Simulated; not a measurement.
# TiO2: H on a O site

Aim: put H on a O site into a supercell of TiO2 (I4_1/amd host), relax it, and see where its spin, its levels and any extra charge sit.

Method: DFT PBE, scalar-relativistic, plane waves, PAW.

## Step 1: The system as given

The structure is tetragonal, space group I4_1/amd (No. 141). Conventional cell: a = 3.784 Å, b = 3.784 Å, c = 9.515 Å, α = 90.00°, β = 90.00°, γ = 90.00°. Ti (site symmetry -4m2) is surrounded by 6 O at 1.93 to 1.98 Å. O (site symmetry 2mm) is surrounded by 3 Ti at 1.93 to 1.98 Å.

Structure file:

```
CELL_PARAMETERS angstrom
5.67630 -1.89210 -4.75730
-1.89210 5.67630 -4.75730
7.56840 7.56840 0.00000
ATOMIC_POSITIONS crystal
Ti 0.00000 0.00000 0.00000
Ti 0.50000 0.50000 0.00000
Ti 0.75000 0.25000 0.25000
Ti 0.25000 0.75000 0.25000
Ti 0.50000 0.50000 0.50000
Ti 0.00000 0.00000 0.50000
Ti 0.25000 0.75000 0.75000
Ti 0.75000 0.25000 0.75000
Ti 0.62500 0.87500 0.25000
Ti 0.12500 0.37500 0.25000
Ti 0.37500 0.12500 0.50000
Ti 0.87500 0.62500 0.50000
Ti 0.12500 0.37500 0.75000
Ti 0.62500 0.87500 0.75000
Ti 0.87500 0.62500 0.00000
Ti 0.37500 0.12500 0.00000
O 0.79190 0.79190 0.10405
O 0.29190 0.29190 0.10405
O 0.54190 0.04190 0.35405
O 0.04190 0.54190 0.35405
O 0.29190 0.29190 0.60405
O 0.79190 0.79190 0.60405
O 0.04190 0.54190 0.85405
O 0.54190 0.04190 0.85405
O 0.41690 0.66690 0.35405
O 0.91690 0.16690 0.35405
O 0.16690 0.91690 0.60405
O 0.66690 0.41690 0.60405
O 0.91690 0.16690 0.85405
O 0.41690 0.66690 0.85405
O 0.66690 0.41690 0.10405
O 0.16690 0.91690 0.10405
O 0.83310 0.08310 0.14595
O 0.33310 0.58310 0.14595
O 0.58310 0.33310 0.39595
O 0.08310 0.83310 0.39595
O 0.33310 0.58310 0.64595
O 0.83310 0.08310 0.64595
O 0.08310 0.83310 0.89595
O 0.58310 0.33310 0.89595
O 0.20810 0.20810 0.39595
O 0.70810 0.70810 0.39595
O 0.95810 0.45810 0.64595
O 0.45810 0.95810 0.64595
O 0.70810 0.70810 0.89595
O 0.20810 0.20810 0.89595
O 0.45810 0.95810 0.14595
O 0.95810 0.45810 0.14595
```

The runs take a perfect supercell of 48 atoms; the defect goes to fractional position (0.792, 0.792, 0.104).

## Step 2: The perfect supercell

File input.yaml:

```yaml
crystal:
  lattice:
    - [5.6763, -1.8921, -4.7573]
    - [-1.8921, 5.6763, -4.7573]
    - [7.5684, 7.5684, 0.0]
  atoms:
    - { symbol: Ti, position: [0.0, 0.0, 0.0] }
    - { symbol: Ti, position: [0.5, 0.5, 0.0] }
    - { symbol: Ti, position: [0.75, 0.25, 0.25] }
    - { symbol: Ti, position: [0.25, 0.75, 0.25] }
    - { symbol: Ti, position: [0.5, 0.5, 0.5] }
    - { symbol: Ti, position: [0.0, 0.0, 0.5] }
    - { symbol: Ti, position: [0.25, 0.75, 0.75] }
    - { symbol: Ti, position: [0.75, 0.25, 0.75] }
    - { symbol: Ti, position: [0.625, 0.875, 0.25] }
    - { symbol: Ti, position: [0.125, 0.375, 0.25] }
    - { symbol: Ti, position: [0.375, 0.125, 0.5] }
    - { symbol: Ti, position: [0.875, 0.625, 0.5] }
    - { symbol: Ti, position: [0.125, 0.375, 0.75] }
    - { symbol: Ti, position: [0.625, 0.875, 0.75] }
    - { symbol: Ti, position: [0.875, 0.625, 0.0] }
    - { symbol: Ti, position: [0.375, 0.125, 0.0] }
    - { symbol: O, position: [0.7919, 0.7919, 0.10405] }
    - { symbol: O, position: [0.2919, 0.2919, 0.10405] }
    - { symbol: O, position: [0.5419, 0.0419, 0.35405] }
    - { symbol: O, position: [0.0419, 0.5419, 0.35405] }
    - { symbol: O, position: [0.2919, 0.2919, 0.60405] }
    - { symbol: O, position: [0.7919, 0.7919, 0.60405] }
    - { symbol: O, position: [0.0419, 0.5419, 0.85405] }
    - { symbol: O, position: [0.5419, 0.0419, 0.85405] }
    - { symbol: O, position: [0.4169, 0.6669, 0.35405] }
    - { symbol: O, position: [0.9169, 0.1669, 0.35405] }
    - { symbol: O, position: [0.1669, 0.9169, 0.60405] }
    - { symbol: O, position: [0.6669, 0.4169, 0.60405] }
    - { symbol: O, position: [0.9169, 0.1669, 0.85405] }
    - { symbol: O, position: [0.4169, 0.6669, 0.85405] }
    - { symbol: O, position: [0.6669, 0.4169, 0.10405] }
    - { symbol: O, position: [0.1669, 0.9169, 0.10405] }
    - { symbol: O, position: [0.8331, 0.0831, 0.14595] }
    - { symbol: O, position: [0.3331, 0.5831, 0.14595] }
    - { symbol: O, position: [0.5831, 0.3331, 0.39595] }
    - { symbol: O, position: [0.0831, 0.8331, 0.39595] }
    - { symbol: O, position: [0.3331, 0.5831, 0.64595] }
    - { symbol: O, position: [0.8331, 0.0831, 0.64595] }
    - { symbol: O, position: [0.0831, 0.8331, 0.89595] }
    - { symbol: O, position: [0.5831, 0.3331, 0.89595] }
    - { symbol: O, position: [0.2081, 0.2081, 0.39595] }
    - { symbol: O, position: [0.7081, 0.7081, 0.39595] }
    - { symbol: O, position: [0.9581, 0.4581, 0.64595] }
    - { symbol: O, position: [0.4581, 0.9581, 0.64595] }
    - { symbol: O, position: [0.7081, 0.7081, 0.89595] }
    - { symbol: O, position: [0.2081, 0.2081, 0.89595] }
    - { symbol: O, position: [0.4581, 0.9581, 0.14595] }
    - { symbol: O, position: [0.9581, 0.4581, 0.14595] }
basis:
  ecutwfc: 420
  fft_grid_basis: typed
kpoints:
  mp_grid: { grid: [2, 2, 1] }
hamiltonian:
  xc: pbe
  pseudopotentials: { kind: paw }
scf:
  occupations: { method: gaussian, width: 0.05 }
output:
  forces: true
  stress: false
  eigenvalues: true
  bader: false
  write_density: true
  volumetric_format: npy
```

Started as:

```console
$ dft run input.yaml --threads 4 --pin off --max-ram 10240MiB --backend cpu --events-out ev --progress --plain --runs-dir out
```

The log of the run, cut to the lines that bear on the results:

```text
Warning: RAYON_NUM_THREADS=4 ignored (pool sized by the plan → 4); use --threads N
[...]
Pseudopotentials: kind: paw
Pseudopotential: Ti, paw, valence charge 12, recommended cutoff 420 eV (normal), Ti.paw
Pseudopotential: O, paw, valence charge 6, recommended cutoff 420 eV (normal), O.paw
Functional definition: PBE
[...]
Crystal: 48 atoms, lattice volume = 545.003 Å³
Basis set: ecut = 420 eV, 10631 PW (Γ), exchange–correlation on 108×108×144 points (8 copies of the dense FFT grid, shifted against one another)
Bands: 240, of which v1, the nominal top of the filled ones, is band 192 counted from 1 (191 counted from 0)
Symmetry: 32 space group operations
Space group: I41/amd (ITA 141), of the structure as read, at distance tolerance 8.2e-5 Å
k-points: 3 of 4
[...]
SCF iter   1: F=—  HF=-58219.668588 eV  |F-HF|=—  |Δ(HF+E_count)|=         —  Δρ=3.53e-3  dr2=3.16e-2  ethr=1.77e-3  ⟨swp⟩=4.3  Hψ=2690  notcnv=0  defer=2
[...]
SCF iter   7: F=-58219.682374 eV  HF=-58219.682374 eV  |F-HF|=3.09e-8  |Δ(HF+E_count)|=   9.02e-7  Δρ=2.09e-6  dr2=2.04e-8  ethr=2.60e-11  ⟨swp⟩=8.3  Hψ=2583  notcnv=0
[...]
SCF converged after 7 iterations
Free energy (F): -58219.682374 eV
[...]
E sigma→0 (E₀):  -58219.682374 eV
Fermi energy:    8.374010 eV
[...]
--- Forces (eV/Å), atoms counted from 1 ---
  atom   1  Ti    -0.00000011     0.00000011    -0.00000000
  atom   2  Ti    -0.00000011     0.00000011    -0.00000000
  atom   3  Ti    -0.00000011     0.00000011    -0.00000000
  atom   4  Ti    -0.00000011     0.00000011    -0.00000000
  atom   5  Ti    -0.00000011     0.00000011    -0.00000000
  atom   6  Ti    -0.00000011     0.00000011     0.00000000
  atom   7  Ti    -0.00000011     0.00000011    -0.00000000
  atom   8  Ti    -0.00000011     0.00000011    -0.00000000
[...]
--- Band table (eV) ---
[...]
```

Wall time 3.7 s (4 threads of Intel Xeon 6975P-C (Granite Rapids), shared host); peak memory 2 GiB.

## Step 3: Relaxing the defect cell

Atoms within 3.2 Å of the site are nudged at random by about 0.03 Å, and the nearest get small starting moments, so that symmetry and spin can break.

File input.yaml:

```yaml
crystal:
  lattice:
    - [5.6763, -1.8921, -4.7573]
    - [-1.8921, 5.6763, -4.7573]
    - [7.5684, 7.5684, 0.0]
  atoms:
    - { symbol: Ti, position: [-2.2952e-05, -0.0031791571, 0.003464694], spin: 0.5 }
    - { symbol: Ti, position: [0.5, 0.5, 0.0] }
    - { symbol: Ti, position: [0.75, 0.25, 0.25] }
    - { symbol: Ti, position: [0.25, 0.75, 0.25] }
    - { symbol: Ti, position: [0.5, 0.5, 0.5] }
    - { symbol: Ti, position: [0.0, 0.0, 0.5] }
    - { symbol: Ti, position: [0.25, 0.75, 0.75] }
    - { symbol: Ti, position: [0.75, 0.25, 0.75] }
    - { symbol: Ti, position: [0.6248583917, 0.8748223239, 0.2490009131], spin: 0.5 }
    - { symbol: Ti, position: [0.125, 0.375, 0.25] }
    - { symbol: Ti, position: [0.375, 0.125, 0.5] }
    - { symbol: Ti, position: [0.875, 0.625, 0.5] }
    - { symbol: Ti, position: [0.125, 0.375, 0.75] }
    - { symbol: Ti, position: [0.625, 0.875, 0.75] }
    - { symbol: Ti, position: [0.8718215175, 0.6185523729, 0.0015151706], spin: 0.5 }
    - { symbol: Ti, position: [0.375, 0.125, 0.0] }
    - { symbol: H, position: [0.7920160375, 0.7962399952, 0.1062477075], spin: 0.5 }
    - { symbol: O, position: [0.2919, 0.2919, 0.10405] }
    - { symbol: O, position: [0.5419, 0.0419, 0.35405] }
    - { symbol: O, position: [0.0419, 0.5419, 0.35405] }
    - { symbol: O, position: [0.2919, 0.2919, 0.60405] }
    - { symbol: O, position: [0.7919, 0.7919, 0.60405] }
    - { symbol: O, position: [0.0419, 0.5419, 0.85405] }
    - { symbol: O, position: [0.5419, 0.0419, 0.85405] }
    - { symbol: O, position: [0.4060698009, 0.6728842012, 0.3559019548] }
    - { symbol: O, position: [0.9169, 0.1669, 0.35405] }
    - { symbol: O, position: [0.1669, 0.9169, 0.60405] }
    - { symbol: O, position: [0.6669, 0.4169, 0.60405] }
    - { symbol: O, position: [0.910647821, 0.1654902326, 0.8520296103] }
    - { symbol: O, position: [0.4169, 0.6669, 0.85405] }
    - { symbol: O, position: [0.6684629459, 0.4177918521, 0.1059437903] }
    - { symbol: O, position: [0.1664651679, 0.9103664689, 0.1033540095] }
    - { symbol: O, position: [0.8340728378, 0.0873887697, 0.1500949372] }
    - { symbol: O, position: [0.3331, 0.5831, 0.14595] }
    - { symbol: O, position: [0.5831, 0.3331, 0.39595] }
    - { symbol: O, position: [0.0831, 0.8331, 0.39595] }
    - { symbol: O, position: [0.3331, 0.5831, 0.64595] }
    - { symbol: O, position: [0.8331, 0.0831, 0.64595] }
    - { symbol: O, position: [0.0838094696, 0.8346381904, 0.9001506213] }
    - { symbol: O, position: [0.5831, 0.3331, 0.89595] }
    - { symbol: O, position: [0.2081, 0.2081, 0.39595] }
    - { symbol: O, position: [0.7129611184, 0.6990461932, 0.3962118026] }
    - { symbol: O, position: [0.9581, 0.4581, 0.64595] }
    - { symbol: O, position: [0.4581, 0.9581, 0.64595] }
    - { symbol: O, position: [0.7046291798, 0.7151029137, 0.8955393906] }
    - { symbol: O, position: [0.2081, 0.2081, 0.89595] }
    - { symbol: O, position: [0.4564610876, 0.9627772101, 0.1441827026] }
    - { symbol: O, position: [0.9635750536, 0.4525528491, 0.1489616442] }
magnetization:
  spin_polarized: true
basis:
  ecutwfc: 420
  fft_grid_basis: typed
kpoints:
  mp_grid: { grid: [2, 2, 1] }
hamiltonian:
  xc: pbe
  pseudopotentials: { kind: paw }
scf:
  occupations: { method: gaussian, width: 0.05 }
output:
  forces: true
  stress: false
  eigenvalues: false
  bader: false
  write_density: false
  volumetric_format: npy
  populations: true
relax:
  adjacent_minimum: "off"
  max_steps: 30
  f_tol: 0.05
```

Started as:

```console
$ dft run input.yaml --threads 4 --pin off --max-ram 10240MiB --backend cpu --events-out ev --progress --plain --runs-dir out
```

The log of the run:

```text
settings of this run that can trade accuracy for cost: output.eigenvalues: false. Do not mix this run's numbers with those of runs without the same settings; the input reference describes each key
Warning: RAYON_NUM_THREADS=4 ignored (pool sized by the plan → 4); use --threads N
Engine: dft, x86_64-unknown-linux-gnu
[... 2 set-up lines as earlier in the session ...]
Pseudopotential: H, paw, valence charge 1, recommended cutoff 420 eV (normal), H.paw
[... 2 set-up lines as earlier in the session ...]
  parameter kappa = 0.804
  parameter beta = 0.06672455060314922
  exchange = pbe_x(kappa = kappa, mu = beta*pi^2/3)
  correlation = pbe_c(beta = beta)
Crystal: 48 atoms, lattice volume = 545.003 Å³
Basis set: ecut = 420 eV, 10631 PW (Γ), exchange–correlation on 108×108×144 points (8 copies of the dense FFT grid, shifted against one another)
Bands: 239, of which v1, the nominal top of the filled ones, is band 190 counted from 1 (189 counted from 0)
Symmetry: 1 space group operations
Space group: P1 (ITA 1), of the structure as read, at distance tolerance 8.2e-5 Å
Magnetic group: BNS 1.1 (UNI 1), of the structure as read, at distance tolerance 8.2e-5 Å
k-points: 4
Non-local potential: Ti, projectors of the file, l = 0: 3, l = 1: 2, l = 2: 3, l = 3: 1
Non-local potential: H, projectors of the file, l = 0: 2, l = 1: 1
Non-local potential: O, projectors of the file, l = 0: 2, l = 1: 2, l = 2: 1
PAW form: soft (Blöchl's): semilocal exchange-correlation on the pseudo side does not see the compensation charge
PAW one-centre angular grid: Ti, 590 points (default); XC on 64 Gauss nodes
PAW one-centre angular grid: H, 110 points (default); XC on 64 Gauss nodes
PAW one-centre angular grid: O, 110 points (default); XC on 64 Gauss nodes
Initial density: superposition of atomic densities (chi_scale 0.1, normalization cell, long waves kept (reshape's long-wave potential 0.29 eV rms))
Starting moments: Σ|m| = 2 μB on 4 of 48 sites
Initial wavefunctions: pseudopotential atomic-orbital guess
Functional: x = pbe(κ = 0.804, μ = 0.2195149727645171), c = pbe(β = 0.06672455060314922)
SCF iter   1: F=—  HF=-57670.480866 eV  |F-HF|=—  |Δ(HF+E_count)|=         —  Δρ=3.31e-2 (↑3.00e-2 ↓3.31e-2)  dr2=2.38e1  dr2_m=1.48e-1  M=1.000 μB ∫|m|=1.316 μB  β_m=0.30  ethr=3.10e-3  ⟨swp⟩=5.1  Hψ=7144  notcnv=0  defer=34
Mixer restart at iter 1: flushing history
preconditioner: auto → Kerker (q_TF=auto, 2.568 Å⁻¹)  [metal: Δε(μ)=0.009 eV  Ē_g=9.840 eV  σ=0.050 eV  W_gap=0.10  n_scr=154 (ndim 8)  ℏωp=25.2 eV  f_vac=0.000  D(μ)=13.97/eV (n_scr^D=102)]
spin=Collinear: Kerker preconditioning applied to the charge; magnetization (m = ρ↑ − ρ↓) channel mixes plain (no charge-response kernel on spin).
SCF iter   2: F=—  HF=-57667.908061 eV  |F-HF|=—  |Δ(HF+E_count)|=    2.57e0  Δρ=2.29e-2 (↑2.00e-2 ↓2.29e-2)  dr2=1.18e1  dr2_m=1.06e-1  M=0.739 μB ∫|m|=1.126 μB  β_m=0.51  ethr=3.10e-3  ⟨swp⟩=2.0  Hψ=2252  notcnv=0  defer=338
SCF iter   3: F=—  HF=-57666.419695 eV  |F-HF|=—  |Δ(HF+E_count)|=    1.49e0  Δρ=1.13e-2 (↑1.04e-2 ↓1.13e-2)  dr2=4.33e0  dr2_m=1.75e-2  M=0.667 μB ∫|m|=0.946 μB  β_m=0.60  ethr=3.10e-3  ⟨swp⟩=2.0  Hψ=2349  notcnv=0  defer=338
SCF iter   4: F=—  HF=-57665.618201 eV  |F-HF|=—  |Δ(HF+E_count)|=   8.01e-1  Δρ=4.21e-3 (↑4.21e-3 ↓4.06e-3)  dr2=6.70e-1  dr2_m=2.59e-3  M=0.500 μB ∫|m|=0.681 μB  β_m=0.75  ethr=1.14e-3  ⟨swp⟩=2.0  Hψ=2947  notcnv=0  defer=344
SCF iter   5: F=—  HF=-57665.794469 eV  |F-HF|=—  |Δ(HF+E_count)|=   1.76e-1  Δρ=2.55e-3 (↑2.55e-3 ↓2.54e-3)  dr2=1.58e-1  dr2_m=1.10e-3  M=0.500 μB ∫|m|=0.629 μB  β_m=0.81  ethr=1.77e-4  ⟨swp⟩=2.2  Hψ=2716  notcnv=0  defer=344
SCF iter   6: F=—  HF=-57665.855329 eV  |F-HF|=—  |Δ(HF+E_count)|=         —  Δρ=1.57e-3 (↑1.57e-3 ↓1.49e-3)  dr2=6.73e-2  dr2_m=2.61e-4  M=0.498 μB ∫|m|=0.608 μB  β_m=0.81  ethr=4.17e-5  ⟨swp⟩=2.0  Hψ=2943  notcnv=0  defer=344
[... 113 lines left out ...]
    - { symbol: O, position: [0.5386547778349882, 0.0382765599887806, 0.35660331731512773] }
    - { symbol: O, position: [0.04328301231411605, 0.5393643955031475, 0.35604655016160414] }
    - { symbol: O, position: [0.2917168860500835, 0.2923404977499391, 0.6041163308529407] }
    - { symbol: O, position: [0.7890652187279766, 0.7908694145033993, 0.6047094770940018] }
    - { symbol: O, position: [0.039089397586232866, 0.5390845572410715, 0.8557174531884818] }
    - { symbol: O, position: [0.5395612498842455, 0.044024516748786824, 0.8526441147287273] }
    - { symbol: O, position: [0.419520797670944, 0.664124664520205, 0.35220256269974964] }
    - { symbol: O, position: [0.917330751726231, 0.1632890774161529, 0.3516609198084552] }
    - { symbol: O, position: [0.16141004585107654, 0.9175551038050269, 0.609107013743567] }
    - { symbol: O, position: [0.6658898656701597, 0.41959865673032265, 0.6043210149951654] }
    - { symbol: O, position: [0.9172582565541825, 0.16515801804133523, 0.8526785578763703] }
    - { symbol: O, position: [0.41541811332270495, 0.6664970360468484, 0.8553857772324542] }
    - { symbol: O, position: [0.664201610346158, 0.41524725413023644, 0.10621468787596439] }
    - { symbol: O, position: [0.1664873093289842, 0.9172268026415633, 0.10629945963134851] }
    - { symbol: O, position: [0.8299759261857087, 0.07513323886758788, 0.14428132804953417] }
    - { symbol: O, position: [0.3318710553685053, 0.5832693801338646, 0.1455583801502638] }
    - { symbol: O, position: [0.5842140278476559, 0.33034173186674565, 0.39707422227496925] }
    - { symbol: O, position: [0.08686522252524143, 0.8326378029635196, 0.39713817692609976] }
    - { symbol: O, position: [0.3325066713092548, 0.5865035958895444, 0.6449134852423246] }
    - { symbol: O, position: [0.8315185771614353, 0.08599786613340193, 0.6438029726225368] }
    - { symbol: O, position: [0.0733899475420709, 0.8287065178129525, 0.9053814731125628] }
    - { symbol: O, position: [0.5848708007840434, 0.3344558459990058, 0.8963696155667435] }
    - { symbol: O, position: [0.2080727770048184, 0.20802946170838088, 0.3963597595220195] }
    - { symbol: O, position: [0.7155804526085958, 0.7069820481355971, 0.3881792502681635] }
    - { symbol: O, position: [0.9593639354865584, 0.460296890232705, 0.6452424932393687] }
    - { symbol: O, position: [0.4557612643968639, 0.9581298317865539, 0.6476178273343391] }
    - { symbol: O, position: [0.7063471830524924, 0.7144288752908564, 0.9009842058672424] }
    - { symbol: O, position: [0.20912887809745861, 0.20963370461840636, 0.8955118412793126] }
    - { symbol: O, position: [0.4674308208954011, 0.9544193613256923, 0.1408828435530639] }
    - { symbol: O, position: [0.9526212036526149, 0.46361019522326363, 0.14970786483601128] }
--- Löwdin populations: 48 sites ---
  site symbol       q [e]    m [muB]
     0     Ti     10.6984    -0.0141
     1     Ti     10.6609    -0.0163
     2     Ti     10.6571    -0.0173
     3     Ti     10.6595    -0.0160
     4     Ti     10.6568    -0.0179
     5     Ti     10.6613    -0.0165
     6     Ti     10.6563    -0.0177
     7     Ti     10.6586    -0.0165
     8     Ti     10.7114     0.0132
     9     Ti     10.6559     0.0186
    10     Ti     10.6588     0.0215
    11     Ti     10.6591     0.0184
    12     Ti     10.6629     0.0204
    13     Ti     10.6556     0.0180
    14     Ti     10.7081     0.0129
    15     Ti     10.6595     0.0174
    16      H      1.3366    -0.0001
    17      O      6.6431    -0.0010
    18      O      6.6155    -0.0010
    19      O      6.6327    -0.0011
    20      O      6.6250    -0.0013
    21      O      6.6444    -0.0010
    22      O      6.6150    -0.0009
    23      O      6.6328    -0.0010
    24      O      6.6419     0.0010
    25      O      6.6394     0.0009
    26      O      6.6397     0.0008
    27      O      6.6362     0.0010
    28      O      6.6429     0.0007
    29      O      6.6397     0.0010
    30      O      6.6457     0.0010
    31      O      6.6426     0.0009
    32      O      6.6441     0.0006
    33      O      6.6320     0.0008
    34      O      6.6295     0.0009
    35      O      6.6414     0.0008
    36      O      6.6386     0.0009
    37      O      6.6380     0.0008
    38      O      6.6417     0.0006
    39      O      6.6405     0.0008
    40      O      6.6361    -0.0012
    41      O      6.6455    -0.0008
    42      O      6.6312    -0.0012
    43      O      6.6324    -0.0010
    44      O      6.6486    -0.0009
    45      O      6.6231    -0.0007
    46      O      6.6446    -0.0009
    47      O      6.6457    -0.0007
  spilling = 0.003255 (of n_electrons = 379.000000)
settings of this run that can trade accuracy for cost: output.eigenvalues: false. Do not mix this run's numbers with those of runs without the same settings; the input reference describes each key
```

Wall time 2.3 min (4 threads of Intel Xeon 6975P-C (Granite Rapids), shared host); peak memory 2.9 GiB.

```csv
step,energy from step 1 (eV),largest force component (eV/Å)
1,0.000,2.494
2,-0.747,0.960
3,-0.929,0.308
4,-0.976,0.174
5,-0.974,0.332
6,-0.995,0.067
7,-0.997,0.022
```

(Part 1 of 2 ends here.)
